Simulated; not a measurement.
# Sb2C3: from a guess to a relaxed structure, part 4 of 4

Where does this trial cell of Sb2C3 go when cell and atoms are let free?

DFT PBE, scalar-relativistic, plane waves, PAW. Earlier steps stand in the parts before.

## (5) Changing settings: mp_grid.shift [0.5, 0.5, 0.5], occupations.width 0.001

Input file input.yaml:

```yaml
crystal:
  lattice:
    - [2.8436935938, 1.6418072619, 5.079159648]
    - [-2.8436935938, 1.6418072619, 5.079159648]
    - [0.0, -3.2836145237, 5.079159648]
  atoms:
    - { symbol: Sb, position: [0.8573167861, 0.8573167861, 0.8573167861] }
    - { symbol: Sb, position: [0.6426832139, 0.6426832139, 0.6426832139] }
    - { symbol: Sb, position: [0.3573167861, 0.3573167861, 0.3573167861] }
    - { symbol: Sb, position: [0.1426832139, 0.1426832139, 0.1426832139] }
    - { symbol: C, position: [0.5401859797, 0.25, 0.9598140203] }
    - { symbol: C, position: [0.9598140203, 0.5401859797, 0.25] }
    - { symbol: C, position: [0.25, 0.9598140203, 0.5401859797] }
    - { symbol: C, position: [0.75, 0.0401859797, 0.4598140203] }
    - { symbol: C, position: [0.0401859797, 0.4598140203, 0.75] }
    - { symbol: C, position: [0.4598140203, 0.75, 0.0401859797] }
basis:
  ecutwfc: 420
kpoints:
  mp_grid: { grid: [12, 12, 12], shift: [0.5, 0.5, 0.5] }
hamiltonian:
  xc: pbe
scf:
  occupations: { method: gaussian, width: 0.001 }
output:
  forces: true
  eigenvalues: true
  stress: true
```

On the command line:

```
dft run input.yaml --threads 1 --pin off --max-ram 2560MiB --backend cpu --events-out ev --progress --plain --runs-dir out
```

The log of the run, cut to the lines that bear on the results:

```text
Warning: RAYON_NUM_THREADS=1 ignored (pool sized by the plan → 1); use --threads N
[...]
Pseudopotentials: kind: paw
Pseudopotential: Sb, paw, valence charge 15, recommended cutoff 420 eV (normal), Sb.paw
Pseudopotential: C, paw, valence charge 4, recommended cutoff 420 eV (normal), C.paw
Functional definition: PBE
[...]
Crystal: 10 atoms, lattice volume = 142.281 Å³
[...]
  atom   5  C     -0.00438548    -0.00759588     0.00000000
  atom   6  C      0.00877097     0.00000000     0.00000000
  atom   7  C     -0.00438548     0.00759588    -0.00000000
  atom   8  C      0.00438548    -0.00759588     0.00000000
[...]
--- Stress (GPa, compression-positive) ---
       -0.000475      -0.000000       0.000000
       -0.000000      -0.000475      -0.000000
        0.000000      -0.000000      -0.035698
  P = ⅓ Tr σ = -0.0122 GPa (-0.122 kbar)
--- Band table (eV; the first three rows and the last of 182) ---
[...]
```

Run time: 2.2 min. Hardware: 1 thread of AMD EPYC (Zen 3), shared host; peak memory 1.1 GiB.

```
    run     ending        energy change  pressure (GPa)  gap (eV)  force (eV/Å)  cycles     time
 step 4  converged                    0             0.0      0.00          0.00       -   16 min
variant  converged  -0.1 meV/atom (σ→0)             0.0      0.00          0.01       7  2.2 min
```

Changing the k-point mesh and smearing hardly moves the energy: -0.1 meV/atom.

## (6) Outcome

This closing draws on all 4 parts. Changes of volume or cell count from the first structure of part 1.

```
                              quantity                                                                        value
symmetry at the end (tolerance 0.05 Å)                                                   space group R-3c (No. 167)
                     conventional cell  a = 5.687 Å, b = 5.687 Å, c = 15.237 Å, α = 90.00°, β = 90.00°, γ = 120.00°
                                volume                                                                14.23 Å³/atom
              energy over the elements                                                                +1.90 eV/atom
                       gap on the mesh                                                                 none (metal)
```

The space group R-3c (No. 167) is kept, and the volume per atom grows by 21.8 % from the first guess. The formation energy is positive, so the separate elements lie lower. No finished test with a distortion of lower symmetry is shown, so the end may be a saddle point. The runs treat Sb without spin-orbit coupling.
